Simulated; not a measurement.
# CH₅BClFSSi: Born-Oppenheimer dynamics

What does CH₅BClFSSi do in its first 50 fs with a Nosé-Hoover thermostat, with the temperature set to 1500 K?

Computed with an electronic-structure code, Gaussian basis. Level: PBE/6-31G*.

## Step 1: The relaxed structure

The geometry comes from an earlier relaxation with PBE0-D4/def2-TZVP; it is a stationary point, not always the lowest conformer.

SMILES `BCS[SiH](F)Cl`, 11 atoms, charge 0, spin multiplicity 1.

Atoms are counted from 1 here; the program's logs count them from 0.

Bond lengths: B1–C2 1.549 Å, B1–H7 1.193 Å, B1–H8 1.203 Å, C2–S3 1.858 Å, C2–H9 1.085 Å, C2–H10 1.087 Å, S3–Si4 2.140 Å, Si4–F5 1.589 Å, Si4–Cl6 2.031 Å, Si4–H11 1.468 Å. Angles: C2–B1–H7 121.1°, C2–B1–H8 118.0°, H7–B1–H8 120.3°, B1–C2–S3 75.9°, B1–C2–H9 122.6°, B1–C2–H10 120.1°, S3–C2–H9 110.6°, S3–C2–H10 105.6°, H9–C2–H10 112.8°, C2–S3–Si4 102.9°, S3–Si4–F5 104.6°, S3–Si4–Cl6 112.0°, S3–Si4–H11 113.7°, F5–Si4–Cl6 108.3°, F5–Si4–H11 107.3°, Cl6–Si4–H11 110.5°.

As a file:

```xyz
11
charge 0, multiplicity 1
B     0.2652   -1.4509   -0.0051
C     1.1928   -0.5249    0.8206
S     0.9961    0.3617   -0.7998
Si   -0.9520    1.2328   -0.6353
F    -0.8244    2.6417   -1.3585
Cl   -1.4802    1.5559    1.2988
H     0.7075   -2.3570   -0.6436
H    -0.9233   -1.3312    0.1366
H     0.8283    0.0886    1.6379
H     2.2531   -0.7505    0.9041
H    -1.9979    0.4768   -1.3351
```

## Step 2: Dynamics

Contents of in.yaml:

```yaml
crystal:
  periodic: [false, false, false]
  atoms:
    - {symbol: B, position_ang: [0.265232, -1.450940, -0.005088]}
    - {symbol: C, position_ang: [1.192756, -0.524882, 0.820641]}
    - {symbol: S, position_ang: [0.996078, 0.361720, -0.799836]}
    - {symbol: Si, position_ang: [-0.952020, 1.232810, -0.635286]}
    - {symbol: F, position_ang: [-0.824406, 2.641711, -1.358539]}
    - {symbol: Cl, position_ang: [-1.480216, 1.555888, 1.298754]}
    - {symbol: H, position_ang: [0.707548, -2.357000, -0.643564]}
    - {symbol: H, position_ang: [-0.923285, -1.331245, 0.136592]}
    - {symbol: H, position_ang: [0.828299, 0.088589, 1.637877]}
    - {symbol: H, position_ang: [2.253139, -0.750464, 0.904122]}
    - {symbol: H, position_ang: [-1.997926, 0.476812, -1.335076]}
basis:
  gaussian: {orbitals: "6-31G*"}
hamiltonian: {xc: {name: PBE}}
md: {timestep: 1 fs, n_steps: 50, ensemble: nvt_nose_hoover, temperature: 1500, initial_velocities: maxwell_boltzmann, seed: 348}
```

Command:

```bash
dft run in.yaml --threads 4 --pin off --events-out ev --progress --plain --max-ram 10444MiB
```

What it wrote:

```text
Functional definition: PBE
  name "PBE"
  cite "Perdew, Burke & Ernzerhof, Phys. Rev. Lett. 77, 3865 (1996) doi:10.1103/PhysRevLett.77.3865"
  parent pbe
  parameter kappa = 0.804
  parameter beta = 0.06672455060314922
  exchange = pbe_x(kappa = kappa, mu = beta*pi^2/3)
  correlation = pbe_c(beta = beta)
1299 factors; their error is unknown
mean field evaluation 1: about -35723.2539 eV, gradient 5.3e1 eV
mean field evaluation 2: about -35707.9462 eV, gradient 9.4e1 eV
mean field evaluation 4: about -35729.7756 eV, gradient 5.7e0 eV
mean field evaluation 8: about -35729.8437 eV, gradient 1.3e-1 eV
mean field evaluation 16: about -35729.7483 eV, gradient 8.3e-4 eV
mean field -35729.74827385 eV, -1313.0440305708 hartree, gradient 6.9e-5 eV, S^2 0.000000; 0 other end points of the search recorded, 0 dependent functions left out
the calculation of the forces begins
reference -35729.74830956 eV, -1313.0440318831 hartree; 36, 36 occupied and 76, 76 virtual orbitals, 1299 factors
md step     0: t =     0.00 fs  T =  1500.0 K  F+E_penalty+E_count = -35729.74827385 eV  E_kin = 1.745010 eV  conserved = -35728.00326387 eV  (28 SCF iters)
these checks for a lower state are left out or cut short: starts, cluster_reference, orbital_swaps, neighbouring_geometries, increment
1299 factors; their error is unknown
mean field -35729.45879320 eV, -1313.0333923531 hartree, gradient 1.7e-5 eV, S^2 0.000000; 0 other end points of the search recorded, 0 dependent functions left out
the calculation of the forces begins
reference -35729.45882887 eV, -1313.0333936639 hartree; 36, 36 occupied and 76, 76 virtual orbitals, 1299 factors
md step     1: t =     1.00 fs  T =  1265.9 K  F+E_penalty+E_count = -35729.45879320 eV  E_kin = 1.472691 eV  conserved = -35727.98610756 eV  (29 SCF iters)
these checks for a lower state are left out or cut short: starts, cluster_reference, orbital_swaps, neighbouring_geometries, increment
1299 factors; their error is unknown
mean field evaluation 32: about -35729.0223 eV, gradient 1.7e-5 eV
mean field -35729.02229050 eV, -1313.0173511747 hartree, gradient 1.7e-5 eV, S^2 0.000000; 0 other end points of the search recorded, 0 dependent functions left out
the calculation of the forces begins
reference -35729.02232619 eV, -1313.0173524863 hartree; 36, 36 occupied and 76, 76 virtual orbitals, 1299 factors
md step     2: t =     2.00 fs  T =   941.3 K  F+E_penalty+E_count = -35729.02229050 eV  E_kin = 1.095069 eV  conserved = -35727.92727170 eV  (30 SCF iters)
[... from here on, the SCF cycles and remarks between the steps are left out ...]
md step     3: t =     3.00 fs  T =  1025.0 K  F+E_penalty+E_count = -35729.16401729 eV  E_kin = 1.192473 eV  conserved = -35727.97171491 eV  (30 SCF iters)
md step     4: t =     4.00 fs  T =  1188.3 K  F+E_penalty+E_count = -35729.37238004 eV  E_kin = 1.382385 eV  conserved = -35727.99038115 eV  (30 SCF iters)
md step     5: t =     5.00 fs  T =  1103.9 K  F+E_penalty+E_count = -35729.25804376 eV  E_kin = 1.284159 eV  conserved = -35727.97455294 eV  (30 SCF iters)
md step     6: t =     6.00 fs  T =   868.7 K  F+E_penalty+E_count = -35728.97454693 eV  E_kin = 1.010544 eV  conserved = -35727.96497525 eV  (30 SCF iters)
md step     7: t =     7.00 fs  T =   614.5 K  F+E_penalty+E_count = -35728.67119998 eV  E_kin = 0.714844 eV  conserved = -35727.95762909 eV  (31 SCF iters)
md step     8: t =     8.00 fs  T =   457.3 K  F+E_penalty+E_count = -35728.47797185 eV  E_kin = 0.531964 eV  conserved = -35727.94756988 eV  (31 SCF iters)
md step     9: t =     9.00 fs  T =   507.9 K  F+E_penalty+E_count = -35728.53888888 eV  E_kin = 0.590803 eV  conserved = -35727.94998866 eV  (31 SCF iters)
md step    10: t =    10.00 fs  T =   727.4 K  F+E_penalty+E_count = -35728.81187817 eV  E_kin = 0.846218 eV  conserved = -35727.96809553 eV  (31 SCF iters)
md step    11: t =    11.00 fs  T =   894.9 K  F+E_penalty+E_count = -35729.02692546 eV  E_kin = 1.041043 eV  conserved = -35727.98911248 eV  (31 SCF iters)
md step    12: t =    12.00 fs  T =   787.1 K  F+E_penalty+E_count = -35728.89901026 eV  E_kin = 0.915622 eV  conserved = -35727.98752277 eV  (31 SCF iters)
md step    13: t =    13.00 fs  T =   553.0 K  F+E_penalty+E_count = -35728.57127730 eV  E_kin = 0.643275 eV  conserved = -35727.93293086 eV  (31 SCF iters)
md step    14: t =    14.00 fs  T =   676.5 K  F+E_penalty+E_count = -35728.73943495 eV  E_kin = 0.787013 eV  conserved = -35727.95817199 eV  (30 SCF iters)
md step    15: t =    15.00 fs  T =   978.9 K  F+E_penalty+E_count = -35729.12302874 eV  E_kin = 1.138811 eV  conserved = -35727.99118020 eV  (31 SCF iters)
md step    16: t =    16.00 fs  T =  1053.6 K  F+E_penalty+E_count = -35729.19557171 eV  E_kin = 1.225715 eV  conserved = -35727.97839170 eV  (31 SCF iters)
md step    17: t =    17.00 fs  T =   937.6 K  F+E_penalty+E_count = -35729.04734020 eV  E_kin = 1.090782 eV  conserved = -35727.96670688 eV  (31 SCF iters)
md step    18: t =    18.00 fs  T =   782.3 K  F+E_penalty+E_count = -35728.85516866 eV  E_kin = 0.910046 eV  conserved = -35727.95674307 eV  (31 SCF iters)
md step    19: t =    19.00 fs  T =   724.1 K  F+E_penalty+E_count = -35728.77938175 eV  E_kin = 0.842420 eV  conserved = -35727.94995559 eV  (31 SCF iters)
md step    20: t =    20.00 fs  T =   835.8 K  F+E_penalty+E_count = -35728.91450642 eV  E_kin = 0.972323 eV  conserved = -35727.95669691 eV  (31 SCF iters)
md step    21: t =    21.00 fs  T =  1043.0 K  F+E_penalty+E_count = -35729.16533469 eV  E_kin = 1.213319 eV  conserved = -35727.96845792 eV  (30 SCF iters)
md step    22: t =    22.00 fs  T =  1186.5 K  F+E_penalty+E_count = -35729.34495309 eV  E_kin = 1.380247 eV  conserved = -35727.98352124 eV  (30 SCF iters)
md step    23: t =    23.00 fs  T =  1088.1 K  F+E_penalty+E_count = -35729.23824310 eV  E_kin = 1.265811 eV  conserved = -35727.99373091 eV  (30 SCF iters)
md step    24: t =    24.00 fs  T =   775.3 K  F+E_penalty+E_count = -35728.82517778 eV  E_kin = 0.901947 eV  conserved = -35727.94662983 eV  (30 SCF iters)
md step    25: t =    25.00 fs  T =   753.0 K  F+E_penalty+E_count = -35728.79271263 eV  E_kin = 0.876036 eV  conserved = -35727.94188584 eV  (30 SCF iters)
md step    26: t =    26.00 fs  T =  1045.6 K  F+E_penalty+E_count = -35729.18629931 eV  E_kin = 1.216403 eV  conserved = -35727.99734388 eV  (30 SCF iters)
md step    27: t =    27.00 fs  T =  1097.9 K  F+E_penalty+E_count = -35729.23641802 eV  E_kin = 1.277265 eV  conserved = -35727.98935214 eV  (30 SCF iters)
md step    28: t =    28.00 fs  T =   853.4 K  F+E_penalty+E_count = -35728.92618311 eV  E_kin = 0.992784 eV  conserved = -35727.96617200 eV  (31 SCF iters)
md step    29: t =    29.00 fs  T =   576.3 K  F+E_penalty+E_count = -35728.58407447 eV  E_kin = 0.670424 eV  conserved = -35727.94838356 eV  (30 SCF iters)
md step    30: t =    30.00 fs  T =   483.8 K  F+E_penalty+E_count = -35728.47518374 eV  E_kin = 0.562842 eV  conserved = -35727.94860807 eV  (30 SCF iters)
md step    31: t =    31.00 fs  T =   587.9 K  F+E_penalty+E_count = -35728.60521943 eV  E_kin = 0.683876 eV  conserved = -35727.95925029 eV  (30 SCF iters)
md step    32: t =    32.00 fs  T =   768.4 K  F+E_penalty+E_count = -35728.81871126 eV  E_kin = 0.893874 eV  conserved = -35727.96492032 eV  (30 SCF iters)
md step    33: t =    33.00 fs  T =   925.1 K  F+E_penalty+E_count = -35729.00687994 eV  E_kin = 1.076221 eV  conserved = -35727.97356264 eV  (31 SCF iters)
md step    34: t =    34.00 fs  T =   935.9 K  F+E_penalty+E_count = -35729.03324156 eV  E_kin = 1.088815 eV  conserved = -35727.99052270 eV  (30 SCF iters)
md step    35: t =    35.00 fs  T =   700.8 K  F+E_penalty+E_count = -35728.73590746 eV  E_kin = 0.815288 eV  conserved = -35727.96960321 eV  (31 SCF iters)
md step    36: t =    36.00 fs  T =   575.5 K  F+E_penalty+E_count = -35728.54163208 eV  E_kin = 0.669523 eV  conserved = -35727.92342982 eV  (30 SCF iters)
md step    37: t =    37.00 fs  T =   896.2 K  F+E_penalty+E_count = -35728.97534782 eV  E_kin = 1.042569 eV  conserved = -35727.98690840 eV  (30 SCF iters)
md step    38: t =    38.00 fs  T =  1127.8 K  F+E_penalty+E_count = -35729.25440554 eV  E_kin = 1.311978 eV  conserved = -35728.00052493 eV  (30 SCF iters)
md step    39: t =    39.00 fs  T =   975.6 K  F+E_penalty+E_count = -35729.04518348 eV  E_kin = 1.134944 eV  conserved = -35727.97253708 eV  (29 SCF iters)
md step    40: t =    40.00 fs  T =   702.0 K  F+E_penalty+E_count = -35728.70186742 eV  E_kin = 0.816661 eV  conserved = -35727.95093210 eV  (30 SCF iters)
md step    41: t =    41.00 fs  T =   562.6 K  F+E_penalty+E_count = -35728.53854956 eV  E_kin = 0.654483 eV  conserved = -35727.95246185 eV  (32 SCF iters)
md step    42: t =    42.00 fs  T =   575.4 K  F+E_penalty+E_count = -35728.55604005 eV  E_kin = 0.669390 eV  conserved = -35727.95753803 eV  (31 SCF iters)
md step    43: t =    43.00 fs  T =   675.1 K  F+E_penalty+E_count = -35728.67088088 eV  E_kin = 0.785358 eV  conserved = -35727.95924968 eV  (30 SCF iters)
md step    44: t =    44.00 fs  T =   808.9 K  F+E_penalty+E_count = -35728.83244831 eV  E_kin = 0.941027 eV  conserved = -35727.96862151 eV  (30 SCF iters)
md step    45: t =    45.00 fs  T =   850.0 K  F+E_penalty+E_count = -35728.89470883 eV  E_kin = 0.988877 eV  conserved = -35727.98701733 eV  (30 SCF iters)
md step    46: t =    46.00 fs  T =   653.4 K  F+E_penalty+E_count = -35728.65037335 eV  E_kin = 0.760126 eV  conserved = -35727.97513053 eV  (30 SCF iters)
md step    47: t =    47.00 fs  T =   474.4 K  F+E_penalty+E_count = -35728.39045239 eV  E_kin = 0.551895 eV  conserved = -35727.92629756 eV  (30 SCF iters)
md step    48: t =    48.00 fs  T =   689.7 K  F+E_penalty+E_count = -35728.68893822 eV  E_kin = 0.802342 eV  conserved = -35727.97738875 eV  (30 SCF iters)
md step    49: t =    49.00 fs  T =   891.2 K  F+E_penalty+E_count = -35728.93768055 eV  E_kin = 1.036822 eV  conserved = -35727.99590609 eV  (30 SCF iters)
these checks for a lower state are left out or cut short: starts, cluster_reference, orbital_swaps, neighbouring_geometries, increment
1299 factors; their error is unknown
mean field -35728.77563981 eV, -1313.0082869289 hartree, gradient 1.6e-5 eV, S^2 0.000000; 0 other end points of the search recorded, 0 dependent functions left out
the calculation of the forces begins
reference -35728.77567590 eV, -1313.0082882555 hartree; 36, 36 occupied and 76, 76 virtual orbitals, 1299 factors
1299 factors; their error is unknown
mean field evaluation 416: about -35700.4423 eV, gradient 1.1e2 eV
mean field -35728.77563981 eV, -1313.0082869289 hartree, gradient 1.7e-5 eV, S^2 0.000000; 1 other end points of the search recorded, 0 dependent functions left out
the calculation of the forces begins
reference -35728.77567590 eV, -1313.0082882555 hartree; 36, 36 occupied and 76, 76 virtual orbitals, 1299 factors
md step    50: t =    50.00 fs  T =   782.2 K  F+E_penalty+E_count = -35728.77563981 eV  E_kin = 0.909933 eV  conserved = -35727.96535343 eV  (30 SCF iters)
Total energy: -35728.77567590 eV, -1313.0082882555 hartree
Atom 0 at     0.129439    -1.318999     0.115375 Å, force    -0.460061    -0.584991     0.714691 eV/Å
Atom 1 at     1.548353    -0.877458     0.604630 Å, force     0.551849    -2.141925    -3.530641 eV/Å
Atom 2 at     1.153860     0.416018    -0.817212 Å, force    -1.043626    -0.328487     0.593917 eV/Å
Atom 3 at    -0.993803     1.190364    -0.521478 Å, force     1.389503     0.951326    -2.246486 eV/Å
Atom 4 at    -0.794927     2.655433    -1.476063 Å, force    -0.592394    -2.705373     1.700668 eV/Å
Atom 5 at    -1.698527     1.641825     1.320555 Å, force    -0.053599     0.503362     0.553577 eV/Å
Atom 6 at    -0.064235    -2.296853    -0.604084 Å, force     0.230975     0.661167     0.067352 eV/Å
Atom 7 at    -0.880710    -0.945690     0.808750 Å, force     1.035490    -0.049172    -0.829165 eV/Å
Atom 8 at     1.743505    -0.349052     1.454697 Å, force     0.418224     1.643237     2.767055 eV/Å
Atom 9 at     2.509713    -1.486694     0.274362 Å, force    -1.817705     1.197836     0.278665 eV/Å
Atom 10 at    -1.953491     0.165954    -1.121662 Å, force     0.341345     0.853020    -0.069633 eV/Å
Dipole moment:     0.145701    -0.172600     0.187917 e Å
```

Run time: 76 s. Hardware: 4 threads of Arm Neoverse V1, shared host.

## Step 3: The trajectory

Every 4 steps, with energies from the start:

| time (fs) | T (K) | potential (meV) | conserved (meV) | C2–H10 (Å) |
| --- | --- | --- | --- | --- |
| 0.0 | 1500 | 0.0 | 0.00 | 1.087 |
| 4.0 | 1188 | 375.9 | 12.88 | 1.079 |
| 8.0 | 457 | 1270.3 | 55.69 | 1.316 |
| 12.0 | 787 | 849.3 | 15.74 | 1.015 |
| 16.0 | 1054 | 552.7 | 24.87 | 1.166 |
| 20.0 | 836 | 833.8 | 46.57 | 1.302 |
| 24.0 | 775 | 923.1 | 56.63 | 0.957 |
| 28.0 | 853 | 822.1 | 37.09 | 1.231 |
| 32.0 | 768 | 929.6 | 38.34 | 1.268 |
| 36.0 | 576 | 1206.6 | 79.83 | 0.942 |
| 40.0 | 702 | 1046.4 | 52.33 | 1.274 |
| 44.0 | 809 | 915.8 | 34.64 | 1.194 |
| 48.0 | 690 | 1059.3 | 25.87 | 0.987 |

Positions (Å) and forces (eV/Å) at 50.0 fs:

```xyz
11

B     0.129   -1.319    0.115   -0.460   -0.585    0.715
C     1.548   -0.877    0.605    0.552   -2.142   -3.531
S     1.154    0.416   -0.817   -1.044   -0.328    0.594
Si   -0.994    1.190   -0.521    1.390    0.951   -2.246
F    -0.795    2.655   -1.476   -0.592   -2.705    1.701
Cl   -1.699    1.642    1.321   -0.054    0.503    0.554
H    -0.064   -2.297   -0.604    0.231    0.661    0.067
H    -0.881   -0.946    0.809    1.035   -0.049   -0.829
H     1.744   -0.349    1.455    0.418    1.643    2.767
H     2.510   -1.487    0.274   -1.818    1.198    0.279
H    -1.953    0.166   -1.122    0.341    0.853   -0.070
```

## Step 4: What came out

| quantity | value |
| --- | --- |
| length | 50 steps of 1.0 fs |
| temperature, first and last frame | 1500, 782 K |
| temperature, second half | mean 768 K, from 474 to 1128 K |
| swing of the potential | 1358 meV |
| largest change of the conserved energy | 79.83 meV |
| range of C2–H10 | 0.942 to 1.328 Å |

What this shows: From 1500 K at the start the temperature swings between 457 and 1500 K: with 11 atoms there is no steady value. The conserved energy moves by 79.83 meV, 5.9 % of the potential's swing. C2–H10 swings most, by 0.39 Å; no bond breaks. A run of 50 fs gives no averages.
